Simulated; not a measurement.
# C2H6InN: one molecule under many settings, part 2 of 2

Gaussian basis; the settings change from run to run.

## Step 7: wB97X/def2-TZVPD

Options: charge -1, multiplicity 2, atoms shaken by 0.08 Å.

Contents of in.yaml:

```yaml
crystal:
  periodic: [false, false, false]
  atoms:
    - {symbol: C, position_ang: [1.050456, -0.977847, -0.154611]}
    - {symbol: C, position_ang: [-0.217008, -1.108943, 0.487077]}
    - {symbol: N, position_ang: [-0.928391, -0.128304, 0.528448]}
    - {symbol: In, position_ang: [-1.264712, 2.004551, -0.011485]}
    - {symbol: H, position_ang: [1.178962, -1.705979, -1.037763]}
    - {symbol: H, position_ang: [1.456377, 0.258083, -0.604787]}
    - {symbol: H, position_ang: [1.948427, -1.327263, 0.593358]}
    - {symbol: H, position_ang: [-0.368902, -2.079914, 0.871212]}
    - {symbol: H, position_ang: [-0.889148, 3.025359, 1.232174]}
    - {symbol: H, position_ang: [-2.095491, 2.130750, -1.440269]}
basis:
  gaussian: {orbitals: def2-TZVPD}
total_charge: -1
magnetization: {spin_polarized: true, initial_magnetization: 1}
hamiltonian: {xc: {name: wB97X}}
output: {forces: true}
```

Command:

```bash
> dft run in.yaml --threads 4 --pin off --events-out ev --progress --plain --max-ram 10444MiB
```

The program printed, shortened:

```text
Functional definition: wB97X
  name "wB97X"
  cite "Chai & Head-Gordon, J. Chem. Phys. 128, 084106 (2008) doi:10.1063/1.2834918"
  cite "Becke, J. Chem. Phys. 107, 8554 (1997) doi:10.1063/1.475007"
[...]
  # The coefficients of nought are those of the uniform gas.
[...]
      + exact_x_lr(omega)
[...]
      + integral(e_c_pw_opposite_spin*poly(b97_u_opposite, 1, cos1, cos2, cos3, cos4))
1311 factors; their error is unknown
478 factors; integrals over basis functions are off by at most 1.5e-5 eV
[...]
mean field -8834.12265463 eV, -324.6480195743 hartree, gradient 4.1e-5 eV, S^2 0.752646; 2 other end points of the search recorded, 0 dependent functions left out
[...]
reference -8834.12262542 eV, -324.6480185008 hartree; 24, 23 occupied and 197, 198 virtual orbitals, 1311 factors
Total energy: -8834.12262542 eV, -324.6480185008 hartree
Atom 0 at     1.050456    -0.977847    -0.154611 Å, force     7.161999     0.799600    -2.151758 eV/Å
Atom 1 at    -0.217008    -1.108943     0.487077 Å, force     1.051307     1.698780    -0.954298 eV/Å
Atom 2 at    -0.928391    -0.128304     0.528448 Å, force    -3.991099     2.497280     1.074801 eV/Å
Atom 3 at    -1.264712     2.004551    -0.011485 Å, force     1.242364    -1.370350    -0.196193 eV/Å
Atom 4 at     1.178962    -1.705979    -1.037763 Å, force    -0.161204     0.986518     0.992511 eV/Å
Atom 5 at     1.456377     0.258083    -0.604787 Å, force    -1.827680    -3.926928     1.574525 eV/Å
Atom 6 at     1.948427    -1.327263     0.593358 Å, force    -1.861675     0.767836    -1.598280 eV/Å
Atom 7 at    -0.368902    -2.079914     0.871212 Å, force    -0.863620    -1.817789     0.959530 eV/Å
Atom 8 at    -0.889148     3.025359     1.232174 Å, force    -0.070273     0.423094     0.849411 eV/Å
Atom 9 at    -2.095491     2.130750    -1.440269 Å, force    -0.680119    -0.058042    -0.550249 eV/Å
Dipole moment:     0.024419    -0.338408     0.074351 e Å
```

Wall time 9.5 s (4 threads of Intel Xeon 6975P-C, shared host); peak memory 1 GiB.

Largest force 7.521 eV/Å, ⟨S²⟩ 0.753.

## Step 8: PBE/def2-TZVP

This run has atoms shaken by 0.03 Å, D4 dispersion.

Contents of in.yaml:

```yaml
crystal:
  periodic: [false, false, false]
  atoms:
    - {symbol: C, position_ang: [1.229330, -0.960273, -0.275269]}
    - {symbol: C, position_ang: [-0.177581, -1.034497, 0.339318]}
    - {symbol: N, position_ang: [-0.967922, -0.082335, 0.488893]}
    - {symbol: In, position_ang: [-1.226617, 1.843501, 0.027644]}
    - {symbol: H, position_ang: [1.233333, -1.753043, -0.997124]}
    - {symbol: H, position_ang: [1.435378, -0.023733, -0.600012]}
    - {symbol: H, position_ang: [1.986887, -1.225512, 0.502046]}
    - {symbol: H, position_ang: [-0.397718, -2.007699, 0.833193]}
    - {symbol: H, position_ang: [-0.828027, 2.934819, 1.298477]}
    - {symbol: H, position_ang: [-2.105907, 2.175903, -1.443742]}
basis:
  gaussian: {orbitals: def2-TZVP}
hamiltonian: {xc: {name: PBE}, dispersion: d4}
output: {forces: true}
```

The command is unchanged.

The program printed, shortened:

```text
Functional definition: PBE
  name "PBE"
  cite "Perdew, Burke & Ernzerhof, Phys. Rev. Lett. 77, 3865 (1996) doi:10.1103/PhysRevLett.77.3865"
  parent pbe
[...]
1167 factors; their error is unknown
[...]
mean field -8830.88025740 eV, -324.5288636737 hartree, gradient 1.5e-5 eV, S^2 0.000000; 0 other end points of the search recorded, 0 dependent functions left out
[...]
reference -8830.88032160 eV, -324.5288660333 hartree; 23, 23 occupied and 156, 156 virtual orbitals, 1167 factors
Total energy: -8831.06685723 eV, -324.5357210909 hartree
Atom 0 at     1.229330    -0.960273    -0.275269 Å, force    -1.283251    -3.101950     2.565826 eV/Å
Atom 1 at    -0.177581    -1.034497     0.339318 Å, force     1.497112    -0.007190     0.624279 eV/Å
Atom 2 at    -0.967922    -0.082335     0.488893 Å, force    -0.713348    -0.166280     0.025662 eV/Å
Atom 3 at    -1.226617     1.843501     0.027644 Å, force    -0.233705     0.840512    -0.392719 eV/Å
Atom 4 at     1.233333    -1.753043    -0.997124 Å, force     0.506398    -0.408872    -1.018289 eV/Å
Atom 5 at     1.435378    -0.023733    -0.600012 Å, force     0.610057     3.042191    -1.530961 eV/Å
Atom 6 at     1.986887    -1.225512     0.502046 Å, force    -0.359768    -0.026614    -0.247410 eV/Å
Atom 7 at    -0.397718    -2.007699     0.833193 Å, force    -0.119296    -0.144008    -0.269860 eV/Å
Atom 8 at    -0.828027     2.934819     1.298477 Å, force    -0.005639     0.039539     0.040193 eV/Å
Atom 9 at    -2.105907     2.175903    -1.443742 Å, force     0.101439    -0.067329     0.203280 eV/Å
Dipole moment:     0.312039    -0.124514    -0.096197 e Å
```

It took 0.9 s on 4 threads of Intel Xeon 6975P-C, shared host.

Largest force 4.225 eV/Å, dipole 1.68 D.

## Step 9: r2SCAN50/def2-SVPD

Set apart from the defaults: atoms shaken by 0.08 Å, a point charge of 2.00 e beside it, D3(BJ) with three-body dispersion, the search for lower states set to light.

Contents of in.yaml:

```yaml
crystal:
  periodic: [false, false, false]
  atoms:
    - {symbol: C, position_ang: [1.091502, -0.968013, -0.236112]}
    - {symbol: C, position_ang: [-0.220172, -0.988696, 0.401946]}
    - {symbol: N, position_ang: [-0.895508, -0.089429, 0.508438]}
    - {symbol: In, position_ang: [-1.257794, 1.946572, 0.031832]}
    - {symbol: H, position_ang: [1.065874, -1.654111, -1.104369]}
    - {symbol: H, position_ang: [1.352306, 0.180226, -0.796564]}
    - {symbol: H, position_ang: [1.932094, -1.234517, 0.491323]}
    - {symbol: H, position_ang: [-0.549005, -1.996974, 0.842818]}
    - {symbol: H, position_ang: [-0.854323, 2.881607, 1.360720]}
    - {symbol: H, position_ang: [-2.153803, 2.306925, -1.467613]}
basis:
  gaussian: {orbitals: def2-SVPD, point_charges: [{charge: 2.00, position_ang: [4.871, -0.331, -0.939]}]}
hamiltonian: {xc: {name: r2SCAN50}, dispersion: d3bjatm}
scf: {lower_state_search: light}
output: {forces: true}
```

The command is unchanged.

The program printed, shortened:

```text
Functional definition: r2SCAN50
  name "r2SCAN50"
  cite "Bursch, Neugebauer, Ehlert & Grimme, J. Chem. Phys. 156, 134105 (2022) doi:10.1063/5.0086040"
  cite "Furness, Kaplan, Ning, Perdew & Sun, J. Phys. Chem. Lett. 11, 8208 (2020) doi:10.1021/acs.jpclett.0c02405"
  cite "Furness, Kaplan, Ning, Perdew & Sun, J. Phys. Chem. Lett. 11, 9248 (2020) doi:10.1021/acs.jpclett.0c03077"
  parent r2scan
[...]
1499 factors; integrals over basis functions are off by at most 9.5e-4 eV
[...]
mean field -8827.74509967 eV, -324.4136487523 hartree, gradient 5.9e-5 eV, S^2 0.000000; 0 other end points of the search recorded, 0 dependent functions left out
[...]
reference -8827.74511134 eV, -324.4136491811 hartree; 23, 23 occupied and 117, 117 virtual orbitals, 1499 factors
Total energy: -8827.81394465 eV, -324.4161787587 hartree
Atom 0 at     1.091502    -0.968013    -0.236112 Å, force     4.349708     2.050123    -2.900379 eV/Å
Atom 1 at    -0.220172    -0.988696     0.401946 Å, force     4.848247    -9.060369     0.625039 eV/Å
Atom 2 at    -0.895508    -0.089429     0.508438 Å, force    -7.898458    10.531208     0.692743 eV/Å
Atom 3 at    -1.257794     1.946572     0.031832 Å, force    -1.013930    -0.469510    -0.552770 eV/Å
Atom 4 at     1.065874    -1.654111    -1.104369 Å, force     0.394203    -0.045373     0.454025 eV/Å
Atom 5 at     1.352306     0.180226    -0.796564 Å, force    -0.891561    -3.223233     1.908645 eV/Å
Atom 6 at     1.932094    -1.234517     0.491323 Å, force    -0.767355     0.115643    -0.828819 eV/Å
Atom 7 at    -0.549005    -1.996974     0.842818 Å, force     0.871633     0.490562    -0.624800 eV/Å
Atom 8 at    -0.854323     2.881607     1.360720 Å, force     0.244423     0.200435     0.206151 eV/Å
Atom 9 at    -2.153803     2.306925    -1.467613 Å, force     0.702032    -0.402502     0.822119 eV/Å
Dipole moment:    -0.801216     0.378959     0.011886 e Å
```

Run time: 2.1 s. Hardware: 4 threads of Intel Xeon 6975P-C, shared host; peak memory 0.4 GiB.

Largest force 13.182 eV/Å, dipole 4.26 D.

## Step 10: RPBE/def2-mTZVP

Contents of in.yaml:

```yaml
crystal:
  periodic: [false, false, false]
  atoms:
    - {symbol: C, position_ang: [1.187898, -0.973633, -0.249425]}
    - {symbol: C, position_ang: [-0.168463, -1.009256, 0.390614]}
    - {symbol: N, position_ang: [-1.000665, -0.083287, 0.490206]}
    - {symbol: In, position_ang: [-1.251555, 1.869366, 0.001693]}
    - {symbol: H, position_ang: [1.247266, -1.716810, -1.051240]}
    - {symbol: H, position_ang: [1.403934, 0.015720, -0.658113]}
    - {symbol: H, position_ang: [1.958093, -1.238298, 0.482372]}
    - {symbol: H, position_ang: [-0.424005, -1.998471, 0.815245]}
    - {symbol: H, position_ang: [-0.852449, 2.985533, 1.239656]}
    - {symbol: H, position_ang: [-2.100044, 2.149145, -1.461017]}
basis:
  gaussian: {orbitals: def2-mTZVP}
hamiltonian: {xc: {name: RPBE}}
```

The command is unchanged.

The program printed:

```text
Functional definition: RPBE
  name "RPBE"
  cite "Hammer, Hansen & Nørskov, Phys. Rev. B 59, 7413 (1999) doi:10.1103/PhysRevB.59.7413"
  cite "Perdew, Burke & Ernzerhof, Phys. Rev. Lett. 77, 3865 (1996) doi:10.1103/PhysRevLett.77.3865"
  parameter kappa = 0.804
  parameter beta = 0.06672455060314922
  exchange = rpbe_x(kappa = kappa, mu = beta*pi^2/3)
  correlation = pbe_c(beta = beta)
1134 factors; their error is unknown
mean field evaluation 1: about -8823.3170 eV, gradient 7.8e1 eV
mean field evaluation 2: about -8743.1168 eV, gradient 1.6e2 eV
mean field evaluation 4: about -8836.5968 eV, gradient 2.1e1 eV
mean field evaluation 8: about -8837.5675 eV, gradient 1.2e-1 eV
mean field evaluation 16: about -8837.5292 eV, gradient 2.7e-4 eV
mean field -8837.52915658 eV, -324.7732062119 hartree, gradient 5.0e-5 eV, S^2 0.000000; 0 other end points of the search recorded, 0 dependent functions left out
reference -8837.52922186 eV, -324.7732086110 hartree; 23, 23 occupied and 88, 88 virtual orbitals, 1134 factors
Total energy: -8837.52922186 eV, -324.7732086110 hartree
```

Wall time 0.5 s (4 threads of Intel Xeon 6975P-C, shared host).

## Step 11: All runs side by side

```
             level  charge  multiplicity              geometry  functions  energy (eV)   time
   BLYP/def2-TZVPD      -1             2                shaken        221    -8832.250  3.4 s
  CCSD/def2-mTZVPP       0             1               relaxed        128    -8803.478  1.9 s
r2SCAN50/def2-SVPD       0             1                scaled        140    -8828.342  8.5 s
  HSE06/def2-TZVPD       1             2                shaken        221    -8823.201  2.9 s
  wB97/def2-mTZVPP      -1             2               relaxed        128    -8835.495  3.5 s
  wB97X/def2-TZVPD      -1             2                shaken        221    -8834.123  9.5 s
     PBE/def2-TZVP       0             1                shaken        179    -8831.067  0.9 s
r2SCAN50/def2-SVPD       0             1  shaken, point charge        140    -8827.814  2.1 s
   RPBE/def2-mTZVP       0             1               relaxed        111    -8837.529  0.5 s
```

## Step 12: What came out

This closing draws on all 2 parts.

```
                                         quantity                    value
                                             runs                        9
                                         quickest   RPBE/def2-mTZVP, 0.5 s
                                          slowest  wB97X/def2-TZVPD, 9.5 s
spread of total energies, same state and geometry                  34.1 eV
```

What this shows: Run time spans a factor of 19, from RPBE/def2-mTZVP to wB97X/def2-TZVPD. The jobs differ in tasks and options as well as level. The totals spread over 34 eV; they can't be compared across methods or bases.
